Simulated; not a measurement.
# AlGaH₆NO₂P: a spread of methods and bases

Aim: run AlGaH₆NO₂P under a spread of inputs, and see what each costs and gives.

Computed with an electronic-structure code, Gaussian basis. Level: the settings change from run to run.

### 1 The molecule

An earlier PBE0-D4 in a triple-zeta def2 set relaxation fixed the geometry.

SMILES `N[PH][Ga]([OH])[O][AlH2]`, 12 atoms, charge 0, spin multiplicity 1.

Atoms are counted from 1 here; the program's logs count them from 0.

Bond lengths: N1–P2 1.706 Å, N1–H7 1.007 Å, N1–H8 1.009 Å, P2–Ga3 2.314 Å, P2–H9 1.423 Å, Ga3–O4 1.785 Å, Ga3–O5 1.789 Å, O4–H10 0.961 Å, O5–Al6 1.680 Å, Al6–H11 1.593 Å, Al6–H12 1.580 Å. Angles: P2–N1–H7 113.8°, P2–N1–H8 121.9°, H7–N1–H8 111.6°, N1–P2–Ga3 103.9°, N1–P2–H9 100.8°, Ga3–P2–H9 93.1°, P2–Ga3–O4 124.9°, P2–Ga3–O5 120.9°, O4–Ga3–O5 114.2°, Ga3–O4–H10 112.2°, Ga3–O5–Al6 143.7°, O5–Al6–H11 117.9°, O5–Al6–H12 120.0°, H11–Al6–H12 122.1°.

### 2 CAM-B3LYP/cc-pVTZ

This run has a grid of angular degree 47, D3(BJ) dispersion, the search for lower states set to light.

in.yaml

```yaml
crystal:
  periodic: [false, false, false]
  atoms:
    - {symbol: N, position_ang: [0.104165, -1.795287, 1.297416]}
    - {symbol: P, position_ang: [1.623797, -1.072437, 1.017753]}
    - {symbol: Ga, position_ang: [1.130190, 0.763132, -0.302476]}
    - {symbol: O, position_ang: [2.249999, 2.112692, -0.633336]}
    - {symbol: O, position_ang: [-0.439542, 0.888180, -1.152207]}
    - {symbol: Al, position_ang: [-2.037751, 0.371596, -1.125005]}
    - {symbol: H, position_ang: [0.019321, -2.722769, 0.914923]}
    - {symbol: H, position_ang: [-0.757205, -1.277043, 1.210689]}
    - {symbol: H, position_ang: [1.766893, -0.285954, 2.194700]}
    - {symbol: H, position_ang: [1.872151, 2.758231, -1.236243]}
    - {symbol: H, position_ang: [-2.548297, -0.403525, 0.169987]}
    - {symbol: H, position_ang: [-2.983720, 0.663195, -2.356213]}
basis:
  gaussian: {orbitals: cc-pVTZ, final_grid: {core_spheres: 20, valence_spheres: 16, degree: 47}}
hamiltonian: {xc: {name: CAM-B3LYP}, dispersion: d3bj}
scf: {lower_state_search: light}
output: {forces: true}
```

On the command line:

```bash
$ dft run in.yaml --threads 2 --pin off --events-out ev --progress --plain --max-ram 32768MiB --backend cuda --devices 0, --max-vram 18GiB
```

The log of the run:

```text
Functional definition: CAM-B3LYP
  name "CAM-B3LYP"
  cite "Yanai, Tew & Handy, Chem. Phys. Lett. 393, 51 (2004) doi:10.1016/j.cplett.2004.06.011"
  cite "Iikura, Tsuneda, Yanai & Hirao, J. Chem. Phys. 115, 3540 (2001) doi:10.1063/1.1383587"
  cite "Becke, Phys. Rev. A 38, 3098 (1988) doi:10.1103/PhysRevA.38.3098"
  cite "Lee, Yang & Parr, Phys. Rev. B 37, 785 (1988) doi:10.1103/PhysRevB.37.785"
  cite "Vosko, Wilk & Nusair, Can. J. Phys. 58, 1200 (1980) doi:10.1139/p80-159"
  parameter alpha = 0.19
  parameter beta = 0.46
  parameter omega = 0.33/bohr
  parameter ac = 0.81
  # Exact exchange under (alpha + beta erf(omega r))/r, Becke's under what is left of 1/r.
  exchange = (1 - alpha - beta)*b88_x + beta*b88_x_sr(omega) + alpha*exact_x + beta*exact_x_lr(omega)
  correlation = (1 - ac)*vwn5_c + ac*lyp_c
1814 factors; their error is unknown
423 factors; integrals over basis functions are off by at most 1.6e-5 eV
mean field evaluation 1: about -73938.6250 eV, gradient 9.7e1 eV
mean field evaluation 2: about -73911.7612 eV, gradient 1.5e2 eV
mean field evaluation 4: about -73953.8665 eV, gradient 1.0e1 eV
mean field evaluation 8: about -73954.0451 eV, gradient 1.8e-1 eV
mean field evaluation 16: about -73954.2554 eV, gradient 4.0e-4 eV
mean field -73954.25542930 eV, -2717.7687590322 hartree, gradient 4.6e-5 eV, S^2 0.000000; 0 other end points of the search recorded, 0 dependent functions left out
the calculation of the forces begins
reference -73954.25558835 eV, -2717.7687648769 hartree; 44, 44 occupied and 241, 241 virtual orbitals, 1814 factors
Total energy: -73954.52100896 eV, -2717.7785189046 hartree
Atom 0 at     0.104165    -1.795287     1.297416 Å, force    -0.213354    -0.091103    -0.052108 eV/Å
Atom 1 at     1.623797    -1.072437     1.017753 Å, force     0.171216     0.171240     0.072397 eV/Å
Atom 2 at     1.130190     0.763132    -0.302476 Å, force     0.022657     0.067747    -0.071334 eV/Å
Atom 3 at     2.249999     2.112692    -0.633336 Å, force    -0.133709    -0.090234    -0.000349 eV/Å
Atom 4 at    -0.439542     0.888180    -1.152207 Å, force     0.221201     0.026233     0.065715 eV/Å
Atom 5 at    -2.037751     0.371596    -1.125005 Å, force    -0.262261    -0.070345    -0.009817 eV/Å
Atom 6 at     0.019321    -2.722769     0.914923 Å, force    -0.023637     0.045630     0.030140 eV/Å
Atom 7 at    -0.757205    -1.277043     1.210689 Å, force     0.066295    -0.055870     0.033044 eV/Å
Atom 8 at     1.766893    -0.285954     2.194700 Å, force     0.008687    -0.054527    -0.067955 eV/Å
Atom 9 at     1.872151     2.758231    -1.236243 Å, force     0.047572     0.015923     0.011775 eV/Å
Atom 10 at    -2.548297    -0.403525     0.169987 Å, force     0.033177     0.055706    -0.092313 eV/Å
Atom 11 at    -2.983720     0.663195    -2.356213 Å, force     0.062156    -0.020400     0.080803 eV/Å
Dipole moment:    -0.363571    -0.131088    -0.051256 e Å
```

It took 7.5 s on 1 × H100 (card shared with other runs) with 2 threads of AMD EPYC 7R13, shared host; peak host memory 0.95 GiB.

Largest force 0.272 eV/Å, dipole 1.87 D.

### 3 PBEsol/6-31G

Options: charge -1, multiplicity 2.

Changes to in.yaml since step 2:

```diff
@@ -16,5 +16,6 @@
 basis:
-  gaussian: {orbitals: cc-pVTZ, final_grid: {core_spheres: 20, valence_spheres: 16, degree: 47}}
-hamiltonian: {xc: {name: CAM-B3LYP}, dispersion: d3bj}
-scf: {lower_state_search: light}
+  gaussian: {orbitals: 6-31G}
+total_charge: -1
+magnetization: {spin_polarized: true, initial_magnetization: 1}
+hamiltonian: {xc: {name: PBEsol}}
 output: {forces: true}
```

On the command line:

```bash
$ dft run in.yaml --threads 2 --pin off --events-out ev --progress --plain --max-ram 32768MiB --backend cpu
```

The log of the run:

```text
Functional definition: PBEsol
  name "PBEsol"
  cite "Perdew et al., Phys. Rev. Lett. 100, 136406 (2008) doi:10.1103/PhysRevLett.100.136406"
  cite "Perdew, Burke & Ernzerhof, Phys. Rev. Lett. 77, 3865 (1996) doi:10.1103/PhysRevLett.77.3865"
  parent pbesol
  exchange = pbesol_x
  correlation = pbesol_c
1345 factors; their error is unknown
mean field evaluation 1: about -73814.3351 eV, gradient 5.2e1 eV
mean field evaluation 2: about -73715.4128 eV, gradient 1.5e2 eV
mean field evaluation 4: about -73822.5494 eV, gradient 1.8e1 eV
mean field evaluation 8: about -73824.6758 eV, gradient 1.6e0 eV
mean field evaluation 16: about -73824.6461 eV, gradient 5.9e-2 eV
mean field evaluation 32: about -73824.0562 eV, gradient 5.0e0 eV
mean field evaluation 64: about -73824.5999 eV, gradient 1.3e-1 eV
mean field -73824.64610387 eV, -2713.0057041750 hartree, gradient 1.5e-5 eV, S^2 0.753059; 7 other end points of the search recorded, 0 dependent functions left out
the calculation of the forces begins
reference -73824.64616408 eV, -2713.0057063875 hartree; 45, 44 occupied and 49, 50 virtual orbitals, 1345 factors
Total energy: -73824.64616408 eV, -2713.0057063875 hartree
Atom 0 at     0.104165    -1.795287     1.297416 Å, force    -1.259352    -0.864347     0.335193 eV/Å
Atom 1 at     1.623797    -1.072437     1.017753 Å, force     2.325987    -0.170195    -0.606261 eV/Å
Atom 2 at     1.130190     0.763132    -0.302476 Å, force    -1.565878     0.478034    -0.073858 eV/Å
Atom 3 at     2.249999     2.112692    -0.633336 Å, force     1.174557    -0.562771     0.498934 eV/Å
Atom 4 at    -0.439542     0.888180    -1.152207 Å, force     3.298688     0.823761     0.126338 eV/Å
Atom 5 at    -2.037751     0.371596    -1.125005 Å, force    -2.096774    -1.040872    -0.199656 eV/Å
Atom 6 at     0.019321    -2.722769     0.914923 Å, force    -0.072572    -0.569818    -0.116323 eV/Å
Atom 7 at    -0.757205    -1.277043     1.210689 Å, force    -0.766438     0.484912    -0.060050 eV/Å
Atom 8 at     1.766893    -0.285954     2.194700 Å, force     0.206945     0.415069     0.782494 eV/Å
Atom 9 at     1.872151     2.758231    -1.236243 Å, force    -0.500598     0.992996    -0.838692 eV/Å
Atom 10 at    -2.548297    -0.403525     0.169987 Å, force    -0.288045    -0.201762     0.650547 eV/Å
Atom 11 at    -2.983720     0.663195    -2.356213 Å, force    -0.456518     0.214992    -0.498665 eV/Å
Dipole moment:     0.971910    -0.096894     0.376369 e Å
```

Run time: 11 s. Hardware: 2 threads of AMD EPYC 7R13, shared host; peak memory 0.28 GiB.

Largest force 3.402 eV/Å, ⟨S²⟩ 0.753.

### 4 SVWN5/ANO-RCC-VTZP

Options: unrestricted orbitals, density fitting with def2-universal-jkfit, finite nuclei, high accuracy.

Changes to in.yaml since step 3:

```diff
@@ -16,6 +16,5 @@
 basis:
-  gaussian: {orbitals: 6-31G}
-total_charge: -1
-magnetization: {spin_polarized: true, initial_magnetization: 1}
-hamiltonian: {xc: {name: PBEsol}}
-output: {forces: true}
+  gaussian: {orbitals: ANO-RCC-VTZP, fitting: {mean_field: def2-universal-jkfit}, nuclear_model: gaussian}
+magnetization: {spin_polarized: true, initial_magnetization: 0}
+hamiltonian: {xc: {name: SVWN5}}
+accuracy: high
```

On the command line:

```bash
$ dft run in.yaml --threads 2 --pin off --events-out ev --progress --plain --max-ram 32768MiB --backend cuda --devices 0, --max-vram 18GiB
```

The log of the run:

```text
Functional definition: SVWN5
  name "SVWN5"
  cite "Dirac, Proc. Camb. Phil. Soc. 26, 376 (1930) doi:10.1017/S0305004100016108"
  cite "Slater, Phys. Rev. 81, 385 (1951) doi:10.1103/PhysRev.81.385"
  cite "Vosko, Wilk & Nusair, Can. J. Phys. 58, 1200 (1980) doi:10.1139/p80-159"
  exchange = slater_x
  correlation = vwn5_c
861 factors; integrals over basis functions are off by at most 9.9e-1 eV
mean field evaluation 1: about -74292.2104 eV, gradient 8.7e1 eV
mean field evaluation 2: about -74083.7953 eV, gradient 2.1e2 eV
mean field evaluation 4: about -74313.0392 eV, gradient 3.4e1 eV
mean field evaluation 8: about -74317.4961 eV, gradient 7.9e-1 eV
mean field evaluation 16: about -74317.4999 eV, gradient 5.0e-4 eV
mean field -74317.49992477 eV, -2731.1177480245 hartree, gradient 4.8e-8 eV, S^2 0.000000; 0 other end points of the search recorded, 0 dependent functions left out
reference -74317.49993324 eV, -2731.1177483357 hartree; 44, 44 occupied and 241, 241 virtual orbitals, 861 factors
Total energy: -74317.49993324 eV, -2731.1177483357 hartree
Relativity: scalar
```

Wall time 7 s (1 × H100 (card shared with other runs) with 2 threads of AMD EPYC 7R13, shared host); peak host memory 0.91 GiB.

⟨S²⟩ 0.000.

### 5 r2SCANh/def2-mTZVPP

This run has multiplicity 3, restricted open-shell orbitals, coordinates scaled by 1.12, D3(BJ) with three-body dispersion.

in.yaml

```yaml
crystal:
  periodic: [false, false, false]
  atoms:
    - {symbol: N, position_ang: [0.116665, -2.010722, 1.453106]}
    - {symbol: P, position_ang: [1.818652, -1.201129, 1.139884]}
    - {symbol: Ga, position_ang: [1.265812, 0.854707, -0.338773]}
    - {symbol: O, position_ang: [2.519999, 2.366215, -0.709337]}
    - {symbol: O, position_ang: [-0.492287, 0.994761, -1.290472]}
    - {symbol: Al, position_ang: [-2.282281, 0.416188, -1.260005]}
    - {symbol: H, position_ang: [0.021639, -3.049501, 1.024714]}
    - {symbol: H, position_ang: [-0.848070, -1.430288, 1.355972]}
    - {symbol: H, position_ang: [1.978920, -0.320269, 2.458064]}
    - {symbol: H, position_ang: [2.096809, 3.089219, -1.384592]}
    - {symbol: H, position_ang: [-2.854093, -0.451948, 0.190386]}
    - {symbol: H, position_ang: [-3.341766, 0.742778, -2.638959]}
basis:
  gaussian: {orbitals: def2-mTZVPP}
magnetization: {spin_polarized: false, initial_magnetization: 2}
hamiltonian: {xc: {name: r2SCANh}, dispersion: d3bjatm}
output: {forces: true}
```

On the command line:

```bash
$ dft run in.yaml --threads 2 --pin off --events-out ev --progress --plain --max-ram 32768MiB --backend cpu
```

The log of the run:

```text
Functional definition: r2SCANh
  name "r2SCANh"
  cite "Bursch, Neugebauer, Ehlert & Grimme, J. Chem. Phys. 156, 134105 (2022) doi:10.1063/5.0086040"
  cite "Furness, Kaplan, Ning, Perdew & Sun, J. Phys. Chem. Lett. 11, 8208 (2020) doi:10.1021/acs.jpclett.0c02405"
  cite "Furness, Kaplan, Ning, Perdew & Sun, J. Phys. Chem. Lett. 11, 9248 (2020) doi:10.1021/acs.jpclett.0c03077"
  parent r2scan
  parameter a = 0.1
  parameter k0 = 0.174
  parameter k1 = 0.065
  parameter a1 = 4.9479
  exchange = (1 - a)*r2scan_x(k0 = k0, k1 = k1, a1 = a1) + a*exact_x
  correlation = r2scan_c
1713 factors; integrals over basis functions are off by at most 1.1e-3 eV
mean field evaluation 1: about -73918.8271 eV, gradient 1.0e2 eV
mean field evaluation 2: about -73918.8496 eV, gradient 1.0e2 eV
mean field evaluation 4: about -73904.7347 eV, gradient 9.1e1 eV
mean field evaluation 8: about -73938.5014 eV, gradient 1.4e1 eV
mean field evaluation 16: about -73939.3841 eV, gradient 7.2e-1 eV
mean field evaluation 32: about -73939.3856 eV, gradient 1.1e-5 eV
mean field evaluation 64: about -73938.5795 eV, gradient 6.6e0 eV
mean field evaluation 96: about -73880.4951 eV, gradient 8.7e1 eV
mean field -73939.38561589 eV, -2717.2223034684 hartree, gradient 1.1e-5 eV, S^2 2.000000; 11 other end points of the search recorded, 0 dependent functions left out
the calculation of the forces begins
reference -73939.38563421 eV, -2717.2223041416 hartree; 45, 43 occupied and 142, 144 virtual orbitals, 1713 factors
Total energy: -73939.47017540 eV, -2717.2254109730 hartree
Atom 0 at     0.116665    -2.010722     1.453106 Å, force    -0.381946    -0.287966    -1.463176 eV/Å
Atom 1 at     1.818652    -1.201129     1.139884 Å, force    -2.089351    -1.688413     3.014437 eV/Å
Atom 2 at     1.265812     0.854707    -0.338773 Å, force    -1.206385     2.974531    -1.985136 eV/Å
Atom 3 at     2.519999     2.366215    -0.709337 Å, force    -2.019661     1.327596    -2.003799 eV/Å
Atom 4 at    -0.492287     0.994761    -1.290472 Å, force    -1.753473    -1.216297     0.651943 eV/Å
Atom 5 at    -2.282281     0.416188    -1.260005 Å, force     1.592538     0.467305     0.052461 eV/Å
Atom 6 at     0.021639    -3.049501     1.024714 Å, force     0.358828     3.663260     0.986662 eV/Å
Atom 7 at    -0.848070    -1.430288     1.355972 Å, force     3.150321    -1.649986     0.201092 eV/Å
Atom 8 at     1.978920    -0.320269     2.458064 Å, force    -0.622446    -1.232509    -1.910746 eV/Å
Atom 9 at     2.096809     3.089219    -1.384592 Å, force     1.257844    -2.836200     2.434319 eV/Å
Atom 10 at    -2.854093    -0.451948     0.190386 Å, force     0.597708     0.816421    -1.459271 eV/Å
Atom 11 at    -3.341766     0.742778    -2.638959 Å, force     1.116023    -0.337742     1.481215 eV/Å
Dipole moment:    -0.401069    -0.572061     0.149283 e Å
```

Run time: 68 s. Hardware: 2 threads of AMD EPYC 7R13, shared host; peak memory 0.92 GiB.

Largest force 4.038 eV/Å, dipole 3.43 D.

### 6 revPBE0/def2-TZVPD

Set apart from the defaults: finite nuclei, D3(BJ) dispersion.

in.yaml

```yaml
crystal:
  periodic: [false, false, false]
  atoms:
    - {symbol: N, position_ang: [0.104165, -1.795287, 1.297416]}
    - {symbol: P, position_ang: [1.623797, -1.072437, 1.017753]}
    - {symbol: Ga, position_ang: [1.130190, 0.763132, -0.302476]}
    - {symbol: O, position_ang: [2.249999, 2.112692, -0.633336]}
    - {symbol: O, position_ang: [-0.439542, 0.888180, -1.152207]}
    - {symbol: Al, position_ang: [-2.037751, 0.371596, -1.125005]}
    - {symbol: H, position_ang: [0.019321, -2.722769, 0.914923]}
    - {symbol: H, position_ang: [-0.757205, -1.277043, 1.210689]}
    - {symbol: H, position_ang: [1.766893, -0.285954, 2.194700]}
    - {symbol: H, position_ang: [1.872151, 2.758231, -1.236243]}
    - {symbol: H, position_ang: [-2.548297, -0.403525, 0.169987]}
    - {symbol: H, position_ang: [-2.983720, 0.663195, -2.356213]}
basis:
  gaussian: {orbitals: def2-TZVPD, nuclear_model: gaussian}
hamiltonian: {xc: {name: revPBE0}, dispersion: d3bj}
```

On the command line:

```bash
$ dft run in.yaml --threads 2 --pin off --events-out ev --progress --plain --max-ram 32768MiB --backend cuda --devices 0, --max-vram 18GiB
```

The log of the run:

```text
Functional definition: revPBE0
  name "revPBE0"
  cite "Zhang & Yang, Phys. Rev. Lett. 80, 890 (1998) doi:10.1103/PhysRevLett.80.890"
  cite "Adamo & Barone, J. Chem. Phys. 110, 6158 (1999) doi:10.1063/1.478522"
  cite "Perdew, Burke & Ernzerhof, Phys. Rev. Lett. 77, 3865 (1996) doi:10.1103/PhysRevLett.77.3865"
  parameter a = 0.25
  parameter kappa = 1.245
  parameter beta = 0.06672455060314922
  exchange = (1 - a)*pbe_x(kappa = kappa, mu = beta*pi^2/3) + a*exact_x
  correlation = pbe_c(beta = beta)
1863 factors; their error is unknown
mean field evaluation 1: about -73925.0089 eV, gradient 1.0e2 eV
mean field evaluation 2: about -73865.6163 eV, gradient 1.9e2 eV
mean field evaluation 4: about -73941.0251 eV, gradient 1.8e1 eV
mean field evaluation 8: about -73941.6375 eV, gradient 7.9e-2 eV
mean field evaluation 16: about -73941.8568 eV, gradient 8.3e-5 eV
mean field -73941.85677006 eV, -2717.3131167091 hartree, gradient 8.3e-5 eV, S^2 0.000000; 0 other end points of the search recorded, 0 dependent functions left out
reference -73941.85683361 eV, -2717.3131190445 hartree; 44, 44 occupied and 267, 267 virtual orbitals, 1863 factors
Total energy: -73942.43720518 eV, -2717.3344473061 hartree
```

It took 6 s on 1 × H100 (card shared with other runs) with 2 threads of AMD EPYC 7R13, shared host; peak host memory 0.85 GiB.

### 7 PBE/def2-TZVPP

Options: density fitting with cc-pVTZ-jkfit.

Changes to in.yaml since step 6:

```diff
@@ -16,3 +16,4 @@
 basis:
-  gaussian: {orbitals: def2-TZVPD, nuclear_model: gaussian}
-hamiltonian: {xc: {name: revPBE0}, dispersion: d3bj}
+  gaussian: {orbitals: def2-TZVPP, fitting: {mean_field: cc-pVTZ-jkfit}}
+hamiltonian: {xc: {name: PBE}}
+output: {forces: true}
```

Same command.

The log of the run:

```text
Functional definition: PBE
  name "PBE"
  cite "Perdew, Burke & Ernzerhof, Phys. Rev. Lett. 77, 3865 (1996) doi:10.1103/PhysRevLett.77.3865"
  parent pbe
  parameter kappa = 0.804
  parameter beta = 0.06672455060314922
  exchange = pbe_x(kappa = kappa, mu = beta*pi^2/3)
  correlation = pbe_c(beta = beta)
866 factors; integrals over basis functions are off by at most 1.2e0 eV
mean field evaluation 1: about -73904.7594 eV, gradient 1.2e2 eV
mean field evaluation 2: about -73702.3673 eV, gradient 2.9e2 eV
mean field evaluation 4: about -73925.7061 eV, gradient 4.4e1 eV
mean field evaluation 8: about -73929.6229 eV, gradient 1.2e0 eV
mean field evaluation 16: about -73929.6269 eV, gradient 4.6e-4 eV
mean field -73929.62694115 eV, -2716.8636787864 hartree, gradient 5.1e-5 eV, S^2 0.000000; 0 other end points of the search recorded, 0 dependent functions left out
the calculation of the forces begins
reference -73929.62699452 eV, -2716.8636807475 hartree; 44, 44 occupied and 265, 265 virtual orbitals, 866 factors
Total energy: -73929.62699452 eV, -2716.8636807475 hartree
Atom 0 at     0.104165    -1.795287     1.297416 Å, force     0.022472    -0.038259     0.268590 eV/Å
Atom 1 at     1.623797    -1.072437     1.017753 Å, force     0.381872    -0.169428    -0.143246 eV/Å
Atom 2 at     1.130190     0.763132    -0.302476 Å, force     0.115113    -0.250545     0.267533 eV/Å
Atom 3 at     2.249999     2.112692    -0.633336 Å, force     0.556453     0.084894     0.204159 eV/Å
Atom 4 at    -0.439542     0.888180    -1.152207 Å, force    -0.034149     0.194276    -0.304206 eV/Å
Atom 5 at    -2.037751     0.371596    -1.125005 Å, force    -0.359210    -0.116092     0.012450 eV/Å
Atom 6 at     0.019321    -2.722769     0.914923 Å, force    -0.040948    -0.313834    -0.150208 eV/Å
Atom 7 at    -0.757205    -1.277043     1.210689 Å, force    -0.334774     0.170014    -0.030480 eV/Å
Atom 8 at     1.766893    -0.285954     2.194700 Å, force     0.009747     0.151186     0.176635 eV/Å
Atom 9 at     1.872151     2.758231    -1.236243 Å, force    -0.201147     0.325029    -0.306304 eV/Å
Atom 10 at    -2.548297    -0.403525     0.169987 Å, force    -0.046639    -0.063118     0.106458 eV/Å
Atom 11 at    -2.983720     0.663195    -2.356213 Å, force    -0.068789     0.025877    -0.101381 eV/Å
Dipole moment:    -0.345686    -0.147196    -0.036227 e Å
```

Wall time 5.5 s (1 × H100 (card shared with other runs) with 2 threads of AMD EPYC 7R13, shared host); peak host memory 0.78 GiB.

Largest force 0.599 eV/Å, dipole 1.81 D.

(Part 1 of 2 ends here.)
